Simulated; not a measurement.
# C₃H₆Si: one molecule under many settings, part 2 of 2

Gaussian basis; the settings change from run to run.

### Step 7. wB97X-V/cc-pVTZ-DK

Set apart from the defaults: the search for lower states set to full.

Contents of in.yaml:

```yaml
crystal:
  periodic: [false, false, false]
  atoms:
    - {symbol: C, position_ang: [-0.743663, 0.795598, -0.267872]}
    - {symbol: C, position_ang: [-1.111588, -0.482352, -0.457775]}
    - {symbol: Si, position_ang: [0.532222, -1.060628, 0.169455]}
    - {symbol: C, position_ang: [0.666549, 0.827932, 0.289236]}
    - {symbol: H, position_ang: [-1.340751, 1.686072, -0.471834]}
    - {symbol: H, position_ang: [-2.059360, -0.834432, -0.843728]}
    - {symbol: H, position_ang: [1.443844, -1.747340, -0.788619]}
    - {symbol: H, position_ang: [0.563018, -1.826609, 1.447301]}
    - {symbol: H, position_ang: [0.741557, 1.266060, 1.287461]}
    - {symbol: H, position_ang: [1.391270, 1.324400, -0.360626]}
basis:
  gaussian: {orbitals: cc-pVTZ-DK}
hamiltonian: {xc: {name: wB97X-V}}
scf: {lower_state_search: full}
```

Started as:

```
dft run in.yaml --threads 2 --pin off --events-out ev --progress --plain --max-ram 4352MiB
```

The program printed (excerpt; [...] marks lines left out):

```text
Functional definition: wB97X-V
  name "wB97X-V"
  cite "Mardirossian & Head-Gordon, Phys. Chem. Chem. Phys. 16, 9904 (2014) doi:10.1039/C3CP54374A"
  cite "Becke, J. Chem. Phys. 107, 8554 (1997) doi:10.1063/1.475007"
  cite "Vydrov & Van Voorhis, J. Chem. Phys. 133, 244103 (2010) doi:10.1063/1.3521275"
[...]
      + integral(e_c_pw_opposite_spin*poly(b97_u_opposite, cos0, cos1)) + vv10(b, c)
1140 factors; their error is unknown
295 factors; integrals over basis functions are off by at most 1.0e-5 eV
[...]
mean field -11102.19455823 eV, -407.9981246771 hartree, gradient 4.4e-5 eV, S^2 0.000000; 0 other end points of the search recorded, 0 dependent functions left out
reference -11102.19455625 eV, -407.9981246045 hartree; 19, 19 occupied and 189, 189 virtual orbitals, 1140 factors
Total energy: -11102.19455625 eV, -407.9981246045 hartree
Relativity: scalar
```

Run time: 9 s. Hardware: 2 threads of Arm Neoverse V2, shared host.

### Step 8. rPW86-PBE/cc-pVDZ

Set apart from the defaults: D4 dispersion.

Edit in.yaml of step 7 so:

```diff
@@ -14,4 +14,3 @@
 basis:
-  gaussian: {orbitals: cc-pVTZ-DK}
-hamiltonian: {xc: {name: wB97X-V}}
-scf: {lower_state_search: full}
+  gaussian: {orbitals: cc-pVDZ}
+hamiltonian: {xc: {name: rPW86-PBE}, dispersion: d4}
```

Launched as before.

The program printed:

```text
Functional definition: rPW86-PBE
  name "rPW86-PBE"
  cite "Murray, Lee & Langreth, J. Chem. Theory Comput. 5, 2754 (2009) doi:10.1021/ct900365q"
  cite "Perdew, Burke & Ernzerhof, Phys. Rev. Lett. 77, 3865 (1996) doi:10.1103/PhysRevLett.77.3865"
  parent pbe
  exchange = rpw86_x
  correlation = pbe_c
1126 factors; their error is unknown
mean field evaluation 1: about -11089.8070 eV, gradient 6.2e1 eV
mean field evaluation 2: about -11067.5680 eV, gradient 1.1e2 eV
mean field evaluation 4: about -11100.1556 eV, gradient 1.2e1 eV
mean field evaluation 8: about -11100.5335 eV, gradient 1.2e-1 eV
mean field evaluation 16: about -11100.4981 eV, gradient 6.4e-5 eV
mean field -11100.49811691 eV, -407.9357816088 hartree, gradient 6.4e-5 eV, S^2 0.000000; 0 other end points of the search recorded, 0 dependent functions left out
reference -11100.49821657 eV, -407.9357852711 hartree; 19, 19 occupied and 71, 71 virtual orbitals, 1126 factors
Total energy: -11100.72528428 eV, -407.9441298553 hartree
```

Run time: 3 s. Hardware: 2 threads of Arm Neoverse V2, shared host.

### Step 9. PBEsol/def2-TZVPP

Options: multiplicity 3, atoms shaken by 0.15 Å, D3(BJ) with three-body dispersion, high accuracy, the search for lower states set to full.

Contents of in.yaml:

```yaml
crystal:
  periodic: [false, false, false]
  atoms:
    - {symbol: C, position_ang: [-0.719390, 0.715586, -0.280712]}
    - {symbol: C, position_ang: [-0.981914, -0.423575, -0.479442]}
    - {symbol: Si, position_ang: [0.616020, -0.980524, -0.100853]}
    - {symbol: C, position_ang: [0.892517, 0.653820, 0.177554]}
    - {symbol: H, position_ang: [-1.443173, 1.923603, -0.447965]}
    - {symbol: H, position_ang: [-2.213389, -0.910163, -0.881194]}
    - {symbol: H, position_ang: [1.556700, -1.876222, -1.090204]}
    - {symbol: H, position_ang: [0.604849, -1.695105, 1.763504]}
    - {symbol: H, position_ang: [0.659122, 1.018427, 1.121403]}
    - {symbol: H, position_ang: [1.403360, 1.556728, -0.415336]}
basis:
  gaussian: {orbitals: def2-TZVPP}
magnetization: {spin_polarized: true, initial_magnetization: 2}
hamiltonian: {xc: {name: PBEsol}, dispersion: d3bjatm}
accuracy: high
scf: {lower_state_search: full}
output: {forces: true}
```

The command is unchanged.

The program printed (excerpt; [...] marks lines left out):

```text
Functional definition: PBEsol
  name "PBEsol"
  cite "Perdew et al., Phys. Rev. Lett. 100, 136406 (2008) doi:10.1103/PhysRevLett.100.136406"
  cite "Perdew, Burke & Ernzerhof, Phys. Rev. Lett. 77, 3865 (1996) doi:10.1103/PhysRevLett.77.3865"
  parent pbesol
[...]
3829 factors; integrals over basis functions are off by at most 4.7e-9 eV
[...]
mean field -11039.85561634 eV, -405.7072108177 hartree, gradient 2.7e-8 eV, S^2 2.003809; 12 other end points of the search recorded, 0 dependent functions left out
[...]
reference -11039.85562088 eV, -405.7072109843 hartree; 20, 18 occupied and 199, 201 virtual orbitals, 3829 factors
Total energy: -11039.94201946 eV, -405.7103860737 hartree
Atom 0 at    -0.719390     0.715586    -0.280712 Å, force     2.599075    14.959118     1.455995 eV/Å
Atom 1 at    -0.981914    -0.423575    -0.479442 Å, force    -9.977575   -13.260989    -4.478147 eV/Å
Atom 2 at     0.616020    -0.980524    -0.100853 Å, force     2.649053    -6.503904    -3.299798 eV/Å
Atom 3 at     0.892517     0.653820     0.177554 Å, force    -0.111575     7.391698    -2.152396 eV/Å
Atom 4 at    -1.443173     1.923603    -0.447965 Å, force     2.122931    -3.350080     0.696690 eV/Å
Atom 5 at    -2.213389    -0.910163    -0.881194 Å, force     3.739500     1.264849     1.334334 eV/Å
Atom 6 at     1.556700    -1.876222    -1.090204 Å, force    -0.957325     1.056659     0.689399 eV/Å
Atom 7 at     0.604849    -1.695105     1.763504 Å, force    -0.099012    -0.157768     1.911123 eV/Å
Atom 8 at     0.659122     1.018427     1.121403 Å, force     0.417649     0.781367     2.743464 eV/Å
Atom 9 at     1.403360     1.556728    -0.415336 Å, force    -0.382721    -2.180950     1.099337 eV/Å
Dipole moment:    -0.098663     0.293853     0.000225 e Å
```

It took 73 s on 2 threads of Arm Neoverse V2, shared host; peak memory 1.4 GiB.

Largest force 17.189 eV/Å, dipole 1.49 D, ⟨S²⟩ 2.004.

### Step 10. SVWN5/aug-pcseg-2

This run has a grid of angular degree 11, the search for lower states set to off.

Contents of in.yaml:

```yaml
crystal:
  periodic: [false, false, false]
  atoms:
    - {symbol: C, position_ang: [-0.743663, 0.795598, -0.267872]}
    - {symbol: C, position_ang: [-1.111588, -0.482352, -0.457775]}
    - {symbol: Si, position_ang: [0.532222, -1.060628, 0.169455]}
    - {symbol: C, position_ang: [0.666549, 0.827932, 0.289236]}
    - {symbol: H, position_ang: [-1.340751, 1.686072, -0.471834]}
    - {symbol: H, position_ang: [-2.059360, -0.834432, -0.843728]}
    - {symbol: H, position_ang: [1.443844, -1.747340, -0.788619]}
    - {symbol: H, position_ang: [0.563018, -1.826609, 1.447301]}
    - {symbol: H, position_ang: [0.741557, 1.266060, 1.287461]}
    - {symbol: H, position_ang: [1.391270, 1.324400, -0.360626]}
basis:
  gaussian: {orbitals: aug-pcseg-2, final_grid: {core_spheres: 5, valence_spheres: 4, degree: 11}}
hamiltonian: {xc: {name: SVWN5}}
scf: {lower_state_search: off}
output: {forces: true}
```

Launched as before.

The program printed (excerpt; [...] marks lines left out):

```text
Functional definition: SVWN5
  name "SVWN5"
  cite "Dirac, Proc. Camb. Phil. Soc. 26, 376 (1930) doi:10.1017/S0305004100016108"
  cite "Slater, Phys. Rev. 81, 385 (1951) doi:10.1103/PhysRev.81.385"
  cite "Vosko, Wilk & Nusair, Can. J. Phys. 58, 1200 (1980) doi:10.1139/p80-159"
[...]
1308 factors; their error is unknown
[...]
mean field -11025.23809112 eV, -405.1700266739 hartree, gradient 3.0e-6 eV, S^2 0.000000; 0 other end points of the search recorded, 0 dependent functions left out
[...]
reference -11025.23818113 eV, -405.1700299815 hartree; 19, 19 occupied and 307, 307 virtual orbitals, 1308 factors
Total energy: -11025.23818113 eV, -405.1700299815 hartree
Atom 0 at    -0.743663     0.795598    -0.267872 Å, force     0.452105    -0.168983     0.173876 eV/Å
Atom 1 at    -1.111588    -0.482352    -0.457775 Å, force     0.443435    -0.046603     0.172175 eV/Å
Atom 2 at     0.532222    -1.060628     0.169455 Å, force    -0.248914     0.339486    -0.085376 eV/Å
Atom 3 at     0.666549     0.827932     0.289236 Å, force    -0.482046    -0.190644    -0.197655 eV/Å
Atom 4 at    -1.340751     1.686072    -0.471834 Å, force    -0.171477     0.281909    -0.057921 eV/Å
Atom 5 at    -2.059360    -0.834432    -0.843728 Å, force    -0.278772    -0.109675    -0.113741 eV/Å
Atom 6 at     1.443844    -1.747340    -0.788619 Å, force     0.107721    -0.073682    -0.110693 eV/Å
Atom 7 at     0.563018    -1.826609     1.447301 Å, force     0.005122    -0.082952     0.149540 eV/Å
Atom 8 at     0.741557     1.266060     1.287461 Å, force    -0.008389     0.016980     0.275143 eV/Å
Atom 9 at     1.391270     1.324400    -0.360626 Å, force     0.181215     0.034163    -0.205347 eV/Å
Dipole moment:    -0.027176     0.134288    -0.005969 e Å
Checks for a lower state left out: stability, starts, cluster_reference, orbital_swaps, neighbouring_geometries, increment
```

Wall time 2.7 s (2 threads of Arm Neoverse V2, shared host); peak memory 0.45 GiB.

Largest force 0.555 eV/Å, dipole 0.66 D.

### Step 11. All runs side by side

```
              level  charge  multiplicity               geometry  functions  energy (eV)   time
B97M-V/x2c-TZVPPall       0             1                 scaled        219   -11099.187   11 s
 BHLYP/ANO-RCC-VTZP       0             1                relaxed        208   -11102.832  3.9 s
     wB97M-V/6-31G*       0             1                relaxed         76   -11082.277  2.7 s
  r2SCAN/cc-pVTZ-DK       0             1  relaxed, point charge        208   -11101.791  5.5 s
  LC-wPBE/def2-SVPD       0             1                relaxed        132   -11075.872  2.5 s
 wB97X-V/cc-pVTZ-DK       0             1                relaxed        208   -11102.195    9 s
  rPW86-PBE/cc-pVDZ       0             1                relaxed         90   -11100.725    3 s
  PBEsol/def2-TZVPP       0             3                 shaken        219   -11039.942   73 s
  SVWN5/aug-pcseg-2       0             1                relaxed        326   -11025.238  2.7 s
```

### Step 12. Outcome

What follows sums up all 2 parts.

| quantity | value |
| --- | --- |
| runs | 9 |
| quickest | LC-wPBE/def2-SVPD, 2.5 s |
| slowest | PBEsol/def2-TZVPP, 73 s |
| spread of total energies, same state and geometry | 77.6 eV |
| dipole, same state and geometry | 0.60 to 0.66 D |

Run time spans a factor of 30, from LC-wPBE/def2-SVPD to PBEsol/def2-TZVPP. The jobs differ in tasks and options as well as level. Total energies at one charge and spin differ by 78 eV between levels, so only differences within one level mean anything. Some of these runs are scalar-relativistic and others not, which shifts the totals of all-electron atoms past neon by eV; core potentials, where a basis has them, take the core out of the total altogether. At the PBE0-D4/def2-TZVP geometry and in the same state, runs without warnings or point charges leave forces up to 0.55 eV/Å (SVWN5/aug-pcseg-2).
